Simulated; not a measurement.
# GaPNH (triplet): one geometry, many settings

What do other methods and options give for GaPNH (triplet) at this geometry, and how long do they take?

Program: an electronic-structure code, Gaussian basis. Level of theory: the settings change from run to run. These are calculated values, not measurements.

16 further runs of the same task are left out: 10 that didn't finish, 6 set aside as unsound or not needed.

## (1) What is computed

The geometry is a PBE0/def2-TZVP stationary point (not a proven minimum) of the parent state, kept for this charge and spin. No spin-orbit coupling is included. The filled d shell of Ga may be among the frozen orbitals whatever the setting's name suggests; the logs give the count.

4 atoms, charge 0, spin multiplicity 3.

Atoms are counted from 1 here; the program's logs count them from 0.

Bond lengths: N1–Ga2 1.742 Å, N1–H4 1.022 Å, Ga2–P3 2.164 Å. Angles: Ga2–N1–H4 114.1°, N1–Ga2–P3 171.3°.

As a file:

```xyz
4
GaHNP
N     0.00000   -0.31482    1.27201
Ga   -0.00006   -0.09415   -0.45598
P    -0.00002   -0.14869   -2.61942
H     0.00008    0.55766    1.80339
```

## (2) CCSD on ROHF/6-31G

Contents of in.yaml:

```yaml
crystal:
  periodic: [false, false, false]
  atoms:
    - {symbol: N, position_ang: [-0.000001, -0.314819, 1.272006]}
    - {symbol: Ga, position_ang: [-0.000063, -0.094150, -0.455975]}
    - {symbol: P, position_ang: [-0.000017, -0.148689, -2.619423]}
    - {symbol: H, position_ang: [0.000080, 0.557658, 1.803392]}
basis:
  gaussian: {orbitals: 6-31G}
magnetization: {spin_polarized: false, initial_magnetization: 2}
correlation: {method: ccsd, electrons: outside_noble_gas}
```

On the command line:

```sh
$ dft run in.yaml --threads 1 --pin off --events-out ev --progress --plain --max-ram 2393MiB
```

Output, shortened:

```text
Functional definition: HF
  name "HF"
  cite "Fock, Z. Phys. 61, 126 (1930) doi:10.1007/BF01340294"
  parent pbe
[...]
557 factors; integrals over basis functions are off by at most 2.6e-4 eV
[...]
mean field -63090.74868091 eV, -2318.5422495780 hartree, gradient 6.4e-6 eV, S^2 2.000000; 19 other end points of the search recorded, 0 dependent functions left out
[...]
determinant -63090.74868091 eV, -2318.5422495780 hartree, with singles and doubles -63096.27192977 eV, -2318.7452252300 hartree
determinant -63090.64004769 eV, -2318.5382573809 hartree, with singles and doubles -63096.44720329 eV, -2318.7516664129 hartree
determinant -63090.59363904 eV, -2318.5365518944 hartree, with singles and doubles -63095.52223951 eV, -2318.7176746209 hartree
determinant -63090.23075766 eV, -2318.5232162497 hartree, with singles and doubles -63095.73029834 eV, -2318.7253206419 hartree
determinant -63090.13870739 eV, -2318.5198334645 hartree, with singles and doubles -63096.44576829 eV, -2318.7516136776 hartree
determinant -63090.00047775 eV, -2318.5147536190 hartree, with singles and doubles -63095.03339389 eV, -2318.6997098759 hartree
determinant -63088.23168403 eV, -2318.4497516489 hartree, with singles and doubles -63094.06809065 eV, -2318.6642356358 hartree
determinant -63090.74868091 eV, -2318.5422495780 hartree, with singles and doubles -63096.45906660 eV, -2318.7521023816 hartree
determinant -63090.64004769 eV, -2318.5382573809 hartree, with singles and doubles -63096.47991118 eV, -2318.7528684058 hartree
determinant -63090.13870739 eV, -2318.5198334645 hartree, with singles and doubles -63096.47370406 eV, -2318.7526402984 hartree
20 core orbitals not correlated: weight in the atoms' cores, before any rotation towards them, 0.926 or more for the frozen orbitals, at most 0.057 for the correlated occupied ones
reference -63090.64004769 eV, -2318.5382573809 hartree; 8, 6 occupied and 25, 27 virtual orbitals, 557 factors
second order -5.46526606 eV of doubles, -0.04404245 eV of singles
cycle   1  -5.83986061 eV  change    2.9e-6 eV  update   2.4e-6
WARN: the results are in doubt because among natural orbitals full CI differs from the method by -0.165 eV
Total energy: -63096.47990830 eV, -2318.7528682999 hartree
In doubt: among natural orbitals full CI differs from the method by -0.165 eV
```

Run time: 21 s. Hardware: 1 thread of Arm Neoverse V1, shared host.

From the report: correlation -5.8399 eV; T1 0.066; largest double amplitude 0.11. Mind the lines of doubt at the end of the log.

## (3) CCSDT/6-31G

in.yaml, as its differences from that of step 2:

```diff
@@ -10,2 +10,3 @@
 magnetization: {spin_polarized: false, initial_magnetization: 2}
-correlation: {method: ccsd, electrons: outside_noble_gas}
+hamiltonian: {xc: {name: r2SCAN}}
+correlation: {method: ccsdt, electrons: outside_noble_gas, diis_vectors: 12}
```

The command is unchanged.

Output, shortened:

```text
Functional definition: r2SCAN
  name "r2SCAN"
  cite "Furness, Kaplan, Ning, Perdew & Sun, J. Phys. Chem. Lett. 11, 8208 (2020) doi:10.1021/acs.jpclett.0c02405"
  cite "Furness, Kaplan, Ning, Perdew & Sun, J. Phys. Chem. Lett. 11, 9248 (2020) doi:10.1021/acs.jpclett.0c03077"
  parent r2scan
[...]
981 factors; integrals over basis functions are off by at most 1.2e-7 eV
[...]
mean field -63157.65809166 eV, -2321.0011250704 hartree, gradient 6.8e-6 eV, S^2 2.000000; 8 other end points of the search recorded, 0 dependent functions left out
[...]
20 core orbitals not correlated: weight in the atoms' cores, before any rotation towards them, 0.862 or more for the frozen orbitals, at most 0.117 for the correlated occupied ones
reference -63089.47690221 eV, -2318.4955125729 hartree; 8, 6 occupied and 25, 27 virtual orbitals, 981 factors
second order -6.73306353 eV of doubles, -0.73079890 eV of singles
cycle   1  -6.15285555 eV  change    8.9e-2 eV  update   1.3e-1
[...]
cycle  27  -7.10858162 eV  change    4.7e-7 eV  update   2.3e-7
WARN: these amplitudes may be one of several solutions (largest doubles amplitude 0.11, level shift 3.81 eV)
Total energy: -63096.58548383 eV, -2318.7567481290 hartree
```

Run time: 55 s. Hardware: 1 thread of Arm Neoverse V1, shared host; peak memory 0.45 GiB.

From the report: correlation -7.1086 eV; T1 0.036; largest double amplitude 0.11. The orbitals are Kohn-Sham ones, so correlation energy and T1 don't compare with those on Hartree-Fock orbitals. The report flags that the cluster equations may have other roots.

## (4) BCCD on ROHF/cc-pVDZ

in.yaml, as its differences from that of step 3:

```diff
@@ -8,5 +8,6 @@
 basis:
-  gaussian: {orbitals: 6-31G}
+  gaussian: {orbitals: cc-pVDZ}
 magnetization: {spin_polarized: false, initial_magnetization: 2}
-hamiltonian: {xc: {name: r2SCAN}}
-correlation: {method: ccsdt, electrons: outside_noble_gas, diis_vectors: 12}
+correlation: {method: bccd, electrons: outside_noble_gas}
+scf: {omitted_lower_state_checks: [cluster_reference]}
+output: {forces: true}
```

Same command.

Output, shortened:

```text
Functional definition: HF
  name "HF"
  cite "Fock, Z. Phys. 61, 126 (1930) doi:10.1007/BF01340294"
  parent pbe
[...]
696 factors; integrals over basis functions are off by at most 9.7e-4 eV
[...]
mean field -63100.51992073 eV, -2318.9013360184 hartree, gradient 1.8e-6 eV, S^2 2.000000; 15 other end points of the search recorded, 0 dependent functions left out
20 core orbitals not correlated: weight in the atoms' cores, before any rotation towards them, 0.852 or more for the frozen orbitals, at most 0.142 for the correlated occupied ones
reference -63100.51992073 eV, -2318.9013360184 hartree; 8, 6 occupied and 36, 38 virtual orbitals, 696 factors
second order -7.63236005 eV of doubles, -0.13603219 eV of singles
cycle   1  -8.42452291 eV  change   -6.5e-1 eV  update   1.2e-1
[...]
cycle  42  -9.14905364 eV  change   -2.4e-7 eV  update   4.9e-8
WARN: the results are in doubt because among natural orbitals full CI differs from the method by -0.186 eV
[...]
Total energy: -63109.66897437 eV, -2319.2375575382 hartree
Atom 0 at    -0.000001    -0.314819     1.272006 Å, force    -0.000032    -0.307261     0.160506 eV/Å
Atom 1 at    -0.000063    -0.094150    -0.455975 Å, force     0.000013     0.102737     1.276055 eV/Å
Atom 2 at    -0.000017    -0.148689    -2.619423 Å, force     0.000002    -0.082734    -1.796362 eV/Å
Atom 3 at     0.000080     0.557658     1.803392 Å, force     0.000017     0.287258     0.359801 eV/Å
Dipole moment:    -0.000002     0.273878    -0.300409 e Å
In doubt: among natural orbitals full CI differs from the method by -0.186 eV
Checks for a lower state left out: cluster_reference
```

It took 33 s on 1 thread of Arm Neoverse V1, shared host; peak memory 0.27 GiB.

From the report: correlation -9.1491 eV; largest double amplitude 0.09. Mind the lines of doubt at the end of the log.

## (5) BCCD(T) on UHF/cc-pVDZ

in.yaml, as its differences from that of step 4:

```diff
@@ -9,5 +9,4 @@
   gaussian: {orbitals: cc-pVDZ}
-magnetization: {spin_polarized: false, initial_magnetization: 2}
-correlation: {method: bccd, electrons: outside_noble_gas}
-scf: {omitted_lower_state_checks: [cluster_reference]}
-output: {forces: true}
+magnetization: {spin_polarized: true, initial_magnetization: 2}
+correlation: {method: bccd_t, electrons: outside_noble_gas}
+accuracy: high
```

Same command.

Output, shortened:

```text
Functional definition: HF
  name "HF"
  cite "Fock, Z. Phys. 61, 126 (1930) doi:10.1007/BF01340294"
  parent pbe
[...]
1324 factors; integrals over basis functions are off by at most 4.4e-9 eV
[...]
mean field -63100.94331260 eV, -2318.9168953825 hartree, gradient 1.7e-8 eV, S^2 2.346765; 22 other end points of the search recorded, 0 dependent functions left out
determinant -63100.94331260 eV, -2318.9168953825 hartree, with singles and doubles -63109.67650420 eV, -2319.2378342542 hartree
determinant -63100.58202299 eV, -2318.9036182341 hartree, with singles and doubles -63108.96480684 eV, -2319.2116798585 hartree
determinant -63099.73746218 eV, -2318.8725811969 hartree, with singles and doubles -63108.24356822 eV, -2319.1851748283 hartree
determinant -63099.19745570 eV, -2318.8527363250 hartree, with singles and doubles -63108.30276224 eV, -2319.1873501684 hartree
[...]
determinant -63097.86186009 eV, -2318.8036540913 hartree, with singles and doubles -63105.88842550 eV, -2319.0986249297 hartree
determinant -63097.79748743 eV, -2318.8012884399 hartree, with singles and doubles -63105.56970515 eV, -2319.0869121728 hartree
determinant -63097.53186975 eV, -2318.7915271702 hartree, with singles and doubles -63105.51558347 eV, -2319.0849232379 hartree
20 core orbitals not correlated: weight in the atoms' cores, before any rotation towards them, 0.873 or more for the frozen orbitals, at most 0.121 for the correlated occupied ones
reference -63100.94331260 eV, -2318.9168953825 hartree; 8, 6 occupied and 36, 38 virtual orbitals, 1324 factors
second order -7.46494684 eV of doubles, -0.00000000 eV of singles
cycle   1  -8.67608305 eV  change    5.7e-2 eV  update   5.6e-2
[...]
cycle  40  -8.73187205 eV  change  -3.3e-10 eV  update  8.0e-10
perturbative correction -0.51827090 eV, -0.0190461042 hartree
Total energy: -63110.19345555 eV, -2319.2568318658 hartree
```

It took 1.9 min on 1 thread of Arm Neoverse V1, shared host; peak memory 0.32 GiB.

From the report: ⟨S²⟩ of the determinant 2.347 (pure triplet: 2.00); correlation -9.2501 eV; largest double amplitude 0.09.

## (6) All runs side by side

 † marks a result that the program doubts.

```tsv
level	correlated	functions	energy (eV)	time
CCSD on ROHF/6-31G †	outside noble gas	53	-63096.4799	21 s
CCSDT/6-31G (on r2SCAN orbitals) †	outside noble gas	53	-63096.5855	55 s
BCCD on ROHF/cc-pVDZ †	outside noble gas	64	-63109.6690	33 s
BCCD(T) on UHF/cc-pVDZ	outside noble gas	64	-63110.1935	1.9 min
```

## (7) Outcome

| quantity | value |
| --- | --- |
| runs | 4 |
| quickest | CCSD on ROHF/6-31G †, 21 s |
| slowest | BCCD(T) on UHF/cc-pVDZ, 1.9 min |

What this shows: Total energies in different bases, with other cores or another treatment of relativity can't be set against each other. BCCD(T) on UHF/cc-pVDZ took 5 times as long as CCSD on ROHF/6-31G †; the jobs differ in more than the method.
